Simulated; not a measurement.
Debugging a convergence test of the plane-wave cutoff of Cu, space group I4/mmm (the Python package of the program (0.2.0)).

The script, `run_ecut.py`:
```python
"""Convergence of Cu with the plane-wave cutoff."""

from dataclasses import dataclass

import dft
from tabulate import tabulate


@dataclass
class Settings:
    mesh: tuple[int, ...] = (14, 14, 14)
    occupations: str = "fixed"
    max_scf: int = 95


opts = Settings()


def main() -> None:
    cu = (
        dft.Lattice.from_parameters(2.885587, 2.885587, 2.752163, alpha=90, beta=90, gamma=90)
        .space_group(139, hermann_mauguin="I4/mmm")
        .atom("Cu", (0.0, 0.0, 0.0))
        .primitive()
    )

    setup = cu.calculation()
    setup = setup.functional(dft.Functional.PBESOL)
    setup = setup.kpoints(mesh=opts.mesh, center="gamma")
    setup = setup.occupations(opts.occupations)
    setup = setup.scf(max_iterations=opts.max_scf)

    rows = []
    for value in [250, 300, 350, 400, 450, 500]:
        data = setup.basis(value).run(threads=1, pin="off").report
        rows.append((value, data["free_energy_ev"] / len(data["lattice"]["sites"]), data["n_iterations"], data["n_pw"]))

    print(tabulate(rows, headers=["cutoff (eV)", "F/atom (eV)", "iterations", "plane waves"], floatfmt=".4f", tablefmt="simple"))

    # differences from the last row
    for row in rows[:-1]:
        shift = 1000 * (row[1] - rows[-1][1])
        print(f"{row[0]}: {shift:+.2f} meV/atom" + ("  (within 1 meV)" if abs(shift) < 1 else ""))


if __name__ == "__main__":
    main()
```

```console
$ python run_ecut.py
Traceback (most recent call last):
  File "run_ecut.py", line 47, in <module>
    main()
    ~~~~^^
  File "run_ecut.py", line 35, in main
    data = setup.basis(value).run(threads=1, pin="off").report
           ~~~~~~~~~~~~~~~~~~~~~~^^^^^^^^^^^^^^^^^^^^^^
  ...
dft.RefusalError: inconsistent input (scf.occupations.method, magnetization): a σ = 0 step fill (method: fixed, or a smearing width below the step floor) cannot realise an odd electron count (19) without a locked total moment — the per-k integer fill puts the same N_el/2 bands in each spin channel; set magnetization.spin_polarized: true with magnetization.spin_locking.lock_magnetization: hard and an odd magnetization.initial_magnetization (the unpaired electron then fills one channel), or use a smearing method with a finite width, such as fermi_dirac
$ echo $?
1
```
(Library frames cut from the traceback.)

Find the fault and give the corrected script.

The fault: fixed occupations with an odd electron count and no spin, which leaves one band half filled. The correction:

```diff
--- before
+++ after
@@ -11,3 +11,2 @@
     mesh: tuple[int, ...] = (14, 14, 14)
-    occupations: str = "fixed"
     max_scf: int = 95
@@ -29,3 +28,3 @@
     setup = setup.kpoints(mesh=opts.mesh, center="gamma")
-    setup = setup.occupations(opts.occupations)
+    setup = setup.occupations(dft.OccupationsMethod.FERMI_DIRAC)
     setup = setup.scf(max_iterations=opts.max_scf)
```

With that change:

`python run_ecut.py` gives:
```text
DeckWarning: basis.ecutwfc = 250 eV is below the records' recommended 420 eV, and the density's cutoff is lower with it unless basis.ecutrho_ratio is high enough to keep the records' density cutoff: compare with a run at a higher cutoff
DeckWarning: basis.ecutwfc = 300 eV is below the records' recommended 420 eV, and the density's cutoff is lower with it unless basis.ecutrho_ratio is high enough to keep the records' density cutoff: compare with a run at a higher cutoff
DeckWarning: basis.ecutwfc = 350 eV is below the records' recommended 420 eV, and the density's cutoff is lower with it unless basis.ecutrho_ratio is high enough to keep the records' density cutoff: compare with a run at a higher cutoff
DeckWarning: basis.ecutwfc = 400 eV is below the records' recommended 420 eV, and the density's cutoff is lower with it unless basis.ecutrho_ratio is high enough to keep the records' density cutoff: compare with a run at a higher cutoff
  cutoff (eV)    F/atom (eV)    iterations    plane waves
-------------  -------------  ------------  -------------
          250     -6586.2110             6             87
          300     -6588.4388             6            139
          350     -6588.7202             6            169
          400     -6588.7344             6            201
          450     -6588.7360             6            241
          500     -6588.7374             6            313
250: +2526.42 meV/atom
300: +298.68 meV/atom
350: +17.23 meV/atom
400: +3.02 meV/atom
450: +1.40 meV/atom
```
(Warnings from the package without file and line.)

Notes:
- Spin is left out of this run.
- This isn't the structure that Cu takes at ambient conditions.
- Shifts are counted from the last row, which is itself no proven limit.
- Hardware and time: 12 s on 1 thread of Arm Neoverse V1, on a shared host, peak memory 0.37 GiB.
